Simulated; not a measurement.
# RbLuS2: response to strain

RbLuS2 is deformed so: equal xx and yy strain of +1 %. What stress and forces result, by LAPW, PAW and all-electron datasets made for the crystal?

Program: an electronic-structure code. Level of theory: DFT PBEsol, scalar-relativistic. These are calculated values, not measurements.

## (1) The structure to begin with

It takes space group R-3m (No. 166, trigonal). The conventional cell has a = 3.991 Å, b = 3.991 Å, c = 22.838 Å, α = 90.00°, β = 90.00°, γ = 120.00°. Rb (site symmetry -3m) has 6 S at 3.29 Å in its first shell of neighbours. Around Lu (site symmetry -3m) lie 6 S at 2.72 Å. Around S (site symmetry 3m) lie 3 Lu at 2.72 Å and 3 Rb at 3.29 Å.

Structure file:

```xyz
4
Lattice="1.9955 1.1521 7.6127 -1.9955 1.1521 7.6127 0.0000 -2.3042 7.6127" Properties=species:S:1:pos:R:3 pbc="T T T"
Rb    0.0000    0.0000    0.0000
Lu    0.0000    0.0000   11.4190
S     0.0000    0.0000    5.2596
S     0.0000    0.0000   17.5784
```

Atoms are numbered in the order of the input: Rb1, Lu2, S3, S4.

## (2) The deformed structure

Space group R-3m before, R-3m after.

## (3) All-electron LAPW

File input.yaml:

```yaml
crystal:
  lattice:
    - [2.0154533848, 1.1636225543, 7.61267]
    - [-2.0154533848, 1.1636225543, 7.61267]
    - [0.0, -2.3272451085, 7.61267]
  atoms:
    - { symbol: Rb, position: [0.0, 0.0, 0.0] }
    - { symbol: Lu, position: [0.5, 0.5, 0.5] }
    - { symbol: S, position: [0.2303, 0.2303, 0.2303] }
    - { symbol: S, position: [0.7697, 0.7697, 0.7697] }
kpoints:
  mp_grid: { grid: [9, 9, 9] }
  band_path:
    path:
      - [0.0, 0.0, 0.0]
      - [0.5, 0.5, 0.5]
      - [0.8177572238, 0.1822427762, 0.5]
      - [0.5, -0.1822427762, 0.1822427762]
      - [0.5, 0.0, 0.0]
      - [0.0, 0.0, 0.0]
      - [0.3411213881, -0.3411213881, 0.0]
      - [0.6588786119, 0.0, 0.3411213881]
      - [0.5, 0.0, 0.5]
    npoints: 5
scf:
  occupations: { method: fermi_dirac, width: 0.01 }
hamiltonian:
  xc: pbesol
  pseudopotentials: { kind: all_electron, lapw: { basis_error: 0.001 } }
output:
  forces: true
  stress: true
  eigenvalues: true
```

Started as:

```
$ dft run input.yaml --threads 1 --pin off --max-ram 4096MiB --backend cpu --events-out ev --progress --plain --runs-dir out
```

Standard output (excerpt; [...] marks lines left out):

```text
LAPW: plane waves up to 7.540 Å⁻¹, error target 1.0e-3 eV per atom; small_component_spin mean_spin; S in spheres of 1.171 Å, 14 of its electrons in bands, Dirac shells []; Rb in spheres of 1.573 Å, 25 of its electrons in bands, Dirac shells []; Lu in spheres of 1.573 Å, 35 of its [...]
Pseudopotentials: kind: all_electron
Pseudopotential: Rb, LAPW, valence charge 25, Koelling and Harmon's equation, gaussian nucleus
Pseudopotential: Lu, LAPW, valence charge 35, Koelling and Harmon's equation, gaussian nucleus
Pseudopotential: S, LAPW, valence charge 14, Koelling and Harmon's equation, gaussian nucleus
Functional definition: PBEsol
[...]
Crystal: 4 atoms, lattice volume = 107.121 Å³
Basis set: ecut = 216.59556898399498 eV, 781 PW (Γ), FFT grids on a1−a3, a2−a3, a3, exchange–correlation at level 2
Bands: 53, of which v1, the nominal top of the filled ones, is band 44 counted from 1 (43 counted from 0)
Symmetry: 12 space group operations
Space group: R-3m (ITA 166), of the structure as read, at distance tolerance 4.7e-5 Å
k-points: 85 of 729
[...]
SCF iter   1: F=—  HF=-498893.903623 eV  |F-HF|=—  |Δ(HF+E_count)|=         —  Δρ=3.58e-2  dr2=2.98e0  ethr=3.38e-3  ⟨swp⟩=2.0  Hψ=28084  notcnv=0
[...]
the basis was enlarged: its passes take 378.0 KiB over the memory plan, 1 of 1 planned eigensolver slots
[...]
SCF iter  10: F=-498892.808587 eV  HF=-498892.808587 eV  |F-HF|=1.34e-9  |Δ(HF+E_count)|=   3.37e-7  Δρ=3.71e-6  dr2=2.80e-8  ethr=3.80e-10  ⟨swp⟩=3.0  Hψ=14556  notcnv=0
[...]
NSCF: frozen V_eff on 41 k-points
SCF converged after 10 iterations
Free energy (F): -498892.808587 eV
[...]
E sigma→0 (E₀):  -498892.808587 eV
Fermi energy:    9.031065 eV
[...]
--- Forces (eV/Å), atoms counted from 1 ---
  atom   1  Rb    -0.00000000     0.00000000     0.00000000
  atom   2  Lu    -0.00000000     0.00000000    -0.00000000
  atom   3  S      0.00000000    -0.00000000    -0.27986675
  atom   4  S      0.00000000     0.00000000     0.27986675
[...]
--- Stress (GPa, compression-positive) ---
       -3.292884       0.000000       0.000000
        0.000000      -3.292884       0.000000
        0.000000       0.000000      -2.420068
  P = ⅓ Tr σ = -3.0019 GPa (-30.019 kbar)
--- Band table (eV; the first three rows and the last of 85) ---
[...]
```

Run time: 1.8 min. Hardware: 1 thread of Arm Neoverse V2, shared host; peak memory 0.86 GiB.

In short: pressure -3.00 GPa; gap 2.25 eV, indirect from Γ to F; largest force 0.280 eV/Å.

## (4) PAW with frozen cores

File input.yaml:

```yaml
crystal:
  lattice:
    - [2.0154533848, 1.1636225543, 7.61267]
    - [-2.0154533848, 1.1636225543, 7.61267]
    - [0.0, -2.3272451085, 7.61267]
  atoms:
    - { symbol: Rb, position: [0.0, 0.0, 0.0] }
    - { symbol: Lu, position: [0.5, 0.5, 0.5] }
    - { symbol: S, position: [0.2303, 0.2303, 0.2303] }
    - { symbol: S, position: [0.7697, 0.7697, 0.7697] }
kpoints:
  mp_grid: { grid: [9, 9, 9] }
scf:
  occupations: { method: fermi_dirac, width: 0.01 }
hamiltonian:
  xc: pbesol
  pseudopotentials: { kind: paw }
output:
  forces: true
  stress: true
  eigenvalues: true
  efg: { contact_densities: true }
```

Started as:

```
$ dft run input.yaml --threads 1 --pin off --max-ram 4096MiB --backend cpu --events-out ev --progress --plain --runs-dir out
```

Standard output (excerpt; [...] marks lines left out):

```text
[...]
Rb, Lu: output.efg is read without spin–orbit coupling, which moves field gradients at and beside such atoms by some per cent and up to a factor of two; PAW files take it under magnetization.noncollinear and magnetization.spin_orbit
[...]
Pseudopotentials: kind: paw
Pseudopotential: Rb, paw, valence charge 9, recommended cutoff 420 eV (normal)
Pseudopotential: Lu, paw, valence charge 25, recommended cutoff 420 eV (normal)
Pseudopotential: S, paw, valence charge 6, recommended cutoff 420 eV (normal)
[... 1 set-up line as earlier in the session ...]
[...]
Crystal: 4 atoms, lattice volume = 107.121 Å³
Basis set: ecut = 420 eV, 2101 PW (Γ), FFT grids on a1−a3, a2−a3, a3, exchange–correlation on 54×54×108 points (8 copies of the dense FFT grid, shifted against one another)
Bands: 28, of which v1, the nominal top of the filled ones, is band 23 counted from 1 (22 counted from 0)
[...]
--- Stress (GPa, compression-positive) ---
       -3.299271       0.000000       0.000000
        0.000000      -3.299271       0.000000
        0.000000       0.000000      -2.423308
  P = ⅓ Tr σ = -3.0073 GPa (-30.073 kbar)
--- PAW observables at the nuclei: V_zz in 10²¹ V/m², potentials from the cell's mean, atoms counted from 1 ---
  atom   1  Rb V_zz =    -6.418921   η = 0.0000   by run symmetry: allowed
            electrostatic potential = -5307.127958 V   contact ρ = 361344.503642 e/Å³
  atom   2  Lu V_zz =    +4.746952   η = 0.0000   by run symmetry: allowed
            electrostatic potential = -13863.351131 V   contact ρ = 6955993.551357 e/Å³
  atom   3  S  V_zz =    -0.608209   η = 0.0000   by run symmetry: allowed
            electrostatic potential = -1634.523922 V   contact ρ = 19698.115457 e/Å³
  atom   4  S  V_zz =    -0.608209   η = 0.0000   by run symmetry: allowed
            electrostatic potential = -1634.523922 V   contact ρ = 19698.115457 e/Å³
--- Band table (eV; the first three rows and the last of 85) ---
[... band rows left out ...]
[...]
```

Wall time 18 s (1 thread of Arm Neoverse V2, shared host); peak memory 0.56 GiB.

In short: pressure -3.01 GPa; gap on the k mesh 2.27 eV (an odd mesh misses the zone boundary); largest force 0.281 eV/Å; Vzz Rb1 -6.42 (η = 0.00), Lu2 4.75 (η = 0.00), S3 -0.61 (η = 0.00) (10²¹ V/m²).

## (5) Datasets made for this crystal

Changes to input.yaml since step 4:

```diff
@@ -16,3 +16,3 @@
   xc: pbesol
-  pseudopotentials: { kind: paw }
+  pseudopotentials: { kind: all_electron, datasets: crystal }
 output:
```

Started as:

```
$ dft run input.yaml --threads 1 --pin off --max-ram 4096MiB --backend cpu --events-out ev --progress --plain --runs-dir out
```

Standard output (excerpt; [...] marks lines left out):

```text
[...]
Rb, Lu: output.efg is read without spin–orbit coupling, which moves field gradients at and beside such atoms by some per cent and up to a factor of two; PAW files take it under magnetization.noncollinear and magnetization.spin_orbit
[...]
[... 1 set-up line as earlier in the session ...]
Pseudopotential: Rb, paw, valence charge 9, recommended cutoff 340 eV (normal), Koelling and Harmon's equation, gaussian nucleus
Pseudopotential: Lu, paw, valence charge 25, recommended cutoff 340 eV (normal), Koelling and Harmon's equation, gaussian nucleus
Pseudopotential: S, paw, valence charge 6, recommended cutoff 340 eV (normal), Koelling and Harmon's equation, gaussian nucleus
[... 1 set-up line as earlier in the session ...]
[...]
Crystal: 4 atoms, lattice volume = 107.121 Å³
[...]
--- Stress (GPa, compression-positive) ---
       -3.292470       0.000000       0.000000
        0.000000      -3.292470       0.000000
        0.000000       0.000000      -2.419232
  P = ⅓ Tr σ = -3.0014 GPa (-30.014 kbar)
--- PAW observables at the nuclei: V_zz in 10²¹ V/m², potentials from the cell's mean, atoms counted from 1 ---
  atom   1  Rb V_zz =    -6.331325   η = 0.0000   by run symmetry: allowed
            electrostatic potential = -5305.245290 V   contact ρ = 361413.500888 e/Å³
  atom   2  Lu V_zz =    +5.051755   η = 0.0000   by run symmetry: allowed
            electrostatic potential = -13860.656540 V   contact ρ = 6952872.765400 e/Å³
  atom   3  S  V_zz =    -0.605393   η = 0.0000   by run symmetry: allowed
            electrostatic potential = -1633.020365 V   contact ρ = 19716.050885 e/Å³
  atom   4  S  V_zz =    -0.605393   η = 0.0000   by run symmetry: allowed
            electrostatic potential = -1633.020365 V   contact ρ = 19716.050885 e/Å³
--- Band table (eV; the first three rows and the last of 85) ---
[... band rows left out ...]
[...]
```

Wall time 56 s (1 thread of Arm Neoverse V2, shared host); peak memory 1.2 GiB.

Result: pressure -3.00 GPa; gap on the k mesh 2.28 eV (an odd mesh misses the zone boundary); largest force 0.280 eV/Å; Vzz Rb1 -6.33 (η = 0.00), Lu2 5.05 (η = 0.00), S3 -0.61 (η = 0.00) (10²¹ V/m²).

## (6) Side by side

Stress (GPa, compression positive):

| method | xx | yy | zz | yz | xz | xy |
| --- | --- | --- | --- | --- | --- | --- |
| LAPW | -3.29 | -3.29 | -2.42 | 0.00 | 0.00 | 0.00 |
| PAW | -3.30 | -3.30 | -2.42 | 0.00 | 0.00 | 0.00 |
| crystal datasets | -3.29 | -3.29 | -2.42 | 0.00 | 0.00 | 0.00 |

Forces (eV/Å):

| atom | LAPW x | LAPW y | LAPW z | PAW x | PAW y | PAW z | crystal datasets x | crystal datasets y | crystal datasets z |
| --- | --- | --- | --- | --- | --- | --- | --- | --- | --- |
| Rb1 | 0.000 | 0.000 | 0.000 | 0.000 | 0.000 | 0.000 | 0.000 | 0.000 | 0.000 |
| Lu2 | 0.000 | 0.000 | 0.000 | 0.000 | 0.000 | 0.000 | 0.000 | 0.000 | 0.000 |
| S3 | 0.000 | 0.000 | -0.280 | 0.000 | 0.000 | -0.281 | 0.000 | 0.000 | -0.280 |
| S4 | 0.000 | 0.000 | 0.280 | 0.000 | 0.000 | 0.281 | 0.000 | 0.000 | 0.280 |

```
          method  pressure (GPa)  gap on the k mesh (eV)  largest force (eV/Å)  Vzz Rb1 (10²¹ V/m²)  Vzz Lu2 (10²¹ V/m²)  Vzz S3 (10²¹ V/m²)  SCF cycles, by the record's count
            LAPW           -3.00                    2.28                 0.280                    –                    –                   –                                 10
             PAW           -3.01                    2.27                 0.281                -6.42                 4.75               -0.61                                  9
crystal datasets           -3.00                    2.28                 0.280                -6.33                 5.05               -0.61                                 10
```

## (7) Results

```
                                 quantity                                              value
                                 pressure  LAPW -3.00, PAW -3.01, crystal datasets -3.00 GPa
largest shear or deviatoric stress (LAPW)                                           0.58 GPa
```

What this shows: The largest part of the stress beyond the pressure is 0.58 GPa in size, in the zz component; the atoms are carried along and not relaxed. No run of the undeformed cell stands beside it, so pressure and stress hold what the given cell had before the change, as far as its symmetry allows. PAW: stress within 0.01 GPa of LAPW, forces within 2 meV/Å. Crystal datasets: stress within 0.01 GPa of LAPW, forces within 1 meV/Å. Spin-orbit coupling is left out, though the cell holds Lu; in elements this heavy it can shift bands and gaps by tenths of an eV.

The gaps are Kohn-Sham values of a semilocal functional, not quasiparticle or optical gaps. Such gaps usually fall short of the measured ones.
